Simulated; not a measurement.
# AlBGe (triplet): geometry optimisation

Where does this start of AlBGe (triplet) end when it is relaxed?

Program: an electronic-structure code, Gaussian basis. Level of theory: UKS PBE0/def2-TZVP. These are calculated values, not measurements.

## Step 1: Where the work starts

3 atoms, charge 0, spin multiplicity 3.

Atoms are counted from 1 here; the program's logs count them from 0.

Bond lengths: B1–Al2 2.000 Å, Al2–Ge3 2.387 Å. Angles: B1–Al2–Ge3 180.0°.

The start was built by rule and, where that kept it together, relaxed with GFN2-xTB. Sticks and bond lists go by distance. No spin-orbit coupling is included. 

## Step 2: Relaxation

in.yaml reads:

```yaml
crystal:
  periodic: [false, false, false]
  atoms:
    - {symbol: B, position_ang: [0.000000, 0.000000, -2.129230]}
    - {symbol: Al, position_ang: [0.000000, 0.000000, -0.128905]}
    - {symbol: Ge, position_ang: [0.000000, 0.000000, 2.258134]}
basis:
  gaussian: {orbitals: def2-TZVP}
magnetization: {spin_polarized: true, initial_magnetization: 2}
hamiltonian: {xc: pbe0}
relax: {f_tol: 0.004, max_steps: 80}
```

Run with:

```bash
$ dft run in.yaml --threads 1 --pin off --events-out ev --progress --plain --max-ram 2176MiB
```

Standard output:

```text
Functional definition: PBE0
  name "PBE0"
  cite "Adamo & Barone, J. Chem. Phys. 110, 6158 (1999) doi:10.1063/1.478522"
  cite "Perdew, Burke & Ernzerhof, Phys. Rev. Lett. 77, 3865 (1996) doi:10.1103/PhysRevLett.77.3865"
  parent pbe
  parameter a = 0.25
  parameter kappa = 0.804
  parameter beta = 0.06672455060314922
  exchange = (1 - a)*pbe_x(kappa = kappa, mu = beta*pi^2/3) + a*exact_x
  correlation = pbe_c(beta = beta)
849 factors; their error is unknown
mean field evaluation 1: about -63767.1842 eV, gradient 2.6e1 eV
mean field evaluation 2: about -63693.9974 eV, gradient 6.9e1 eV
mean field evaluation 4: about -63773.1092 eV, gradient 9.8e0 eV
mean field evaluation 8: about -63774.2203 eV, gradient 2.9e-1 eV
mean field evaluation 16: about -63774.5174 eV, gradient 6.6e-3 eV
mean field evaluation 32: about -63773.8844 eV, gradient 3.6e0 eV
mean field evaluation 64: about -63774.3666 eV, gradient 4.0e-2 eV
mean field evaluation 96: about -63774.3651 eV, gradient 1.3e-4 eV
mean field evaluation 128: about -63774.1968 eV, gradient 4.0e-4 eV
mean field evaluation 160: about -63773.9737 eV, gradient 7.4e-1 eV
mean field -63774.51744429 eV, -2343.6702881571 hartree, gradient 1.4e-5 eV, S^2 2.815551; 18 other end points of the search recorded, 0 dependent functions left out
the calculation of the forces begins
reference -63774.51746995 eV, -2343.6702891003 hartree; 26, 24 occupied and 90, 92 virtual orbitals, 849 factors
relax step   1: F+E_penalty+E_count = -63774.51744429 eV  Δ(F+E_penalty+E_count) = +0.000e0 eV  max|allowed force component| = 3.888e-1 eV/Å  Δτ_max = 0.0000 Å  (561 SCF iters, accepted)
these checks for a lower state are left out or cut short: starts, cluster_reference, orbital_swaps, neighbouring_geometries, increment
849 factors; their error is unknown
mean field evaluation 192: about -63774.5290 eV, gradient 1.1e-5 eV
mean field -63774.52903636 eV, -2343.6707141578 hartree, gradient 1.1e-5 eV, S^2 2.829060; 1 other end points of the search recorded, 0 dependent functions left out
the calculation of the forces begins
reference -63774.52906207 eV, -2343.6707151028 hartree; 26, 24 occupied and 90, 92 virtual orbitals, 849 factors
relax step   2: F+E_penalty+E_count = -63774.52903636 eV  Δ(F+E_penalty+E_count) = -1.159e-2 eV  max|allowed force component| = 9.771e-2 eV/Å  Δτ_max = 0.0322 Å  (180 SCF iters, accepted)
these checks for a lower state are left out or cut short: starts, cluster_reference, orbital_swaps, neighbouring_geometries, increment
849 factors; their error is unknown
mean field -63774.52947334 eV, -2343.6707302167 hartree, gradient 2.4e-5 eV, S^2 2.830624; 1 other end points of the search recorded, 0 dependent functions left out
the calculation of the forces begins
reference -63774.52949906 eV, -2343.6707311618 hartree; 26, 24 occupied and 90, 92 virtual orbitals, 849 factors
relax step   3: F+E_penalty+E_count = -63774.52947334 eV  Δ(F+E_penalty+E_count) = -4.370e-4 eV  max|allowed force component| = 3.401e-2 eV/Å  Δτ_max = 0.0055 Å  (107 SCF iters, accepted)
these checks for a lower state are left out or cut short: starts, cluster_reference, orbital_swaps, neighbouring_geometries, increment
849 factors; their error is unknown
mean field evaluation 224: about -63774.5295 eV, gradient 9.3e-2 eV
mean field -63774.52951538 eV, -2343.6707317615 hartree, gradient 1.8e-5 eV, S^2 2.830522; 1 other end points of the search recorded, 0 dependent functions left out
the calculation of the forces begins
reference -63774.52954110 eV, -2343.6707327066 hartree; 26, 24 occupied and 90, 92 virtual orbitals, 849 factors
relax step   4: F+E_penalty+E_count = -63774.52951538 eV  Δ(F+E_penalty+E_count) = -4.204e-5 eV  max|allowed force component| = 3.566e-3 eV/Å  Δτ_max = 0.0013 Å  (99 SCF iters, accepted)
849 factors; their error is unknown
mean field evaluation 256: about -63774.5295 eV, gradient 1.4e-2 eV
mean field evaluation 288: about -63774.3902 eV, gradient 1.6e-4 eV
mean field evaluation 320: about -63774.3902 eV, gradient 8.1e-5 eV
mean field evaluation 352: about -63774.2319 eV, gradient 4.2e-6 eV
mean field evaluation 384: about -63774.3821 eV, gradient 3.3e-1 eV
mean field -63774.52951538 eV, -2343.6707317615 hartree, gradient 1.8e-5 eV, S^2 2.830522; 19 other end points of the search recorded, 0 dependent functions left out
the calculation of the forces begins
reference -63774.52954110 eV, -2343.6707327066 hartree; 26, 24 occupied and 90, 92 virtual orbitals, 849 factors
Total energy: -63774.52954110 eV, -2343.6707327066 hartree
Atom 0 at    -0.000000    -0.000000    -2.160289 Å, force     0.000000    -0.000000    -0.001266 eV/Å
Atom 1 at     0.000000     0.000000    -0.134191 Å, force    -0.000000     0.000000     0.003566 eV/Å
Atom 2 at    -0.000000    -0.000000     2.294479 Å, force     0.000000    -0.000000    -0.002300 eV/Å
Dipole moment:     0.000000     0.000000     0.173591 e Å
```

It took 1.7 min on 1 thread of Intel Xeon 6975P-C, shared host; peak memory 0.44 GiB.

Step by step:

```csv
step,energy from step 1 (eV),largest force component (eV/Å)
1,0.0000,0.3888
2,-0.0116,0.0977
3,-0.0120,0.0340
4,-0.0121,0.0036
```

Bonds that changed most:

```csv
bond,before (Å),after (Å),change (Å)
Al2–Ge3,2.387,2.429,+0.042
B1–Al2,2.000,2.026,+0.026
```

Mulliken charges at the end point, from the report:

```csv
atom,value (e)
B1,0.01
Al2,0.05
Ge3,-0.06
```

At the end: Bond lengths: B1–Al2 2.026 Å, Al2–Ge3 2.429 Å. Angles: B1–Al2–Ge3 180.0°.

## Step 3: Outcome

```
                  quantity           value
                     steps               4
             energy gained        0.012 eV
shift from the start (rms)         0.028 Å
              total energy  -63774.5295 eV
             dipole moment          0.83 D
                      ⟨S²⟩           2.831
```

In words: The bonds of the start are those of the end. Al2–Ge3 went from 2.387 to 2.429 Å. The determinant is spin-contaminated (excess 0.83). No vibrations were run, so this is a stationary point, not a proven minimum, and this spin need not be the ground state's.
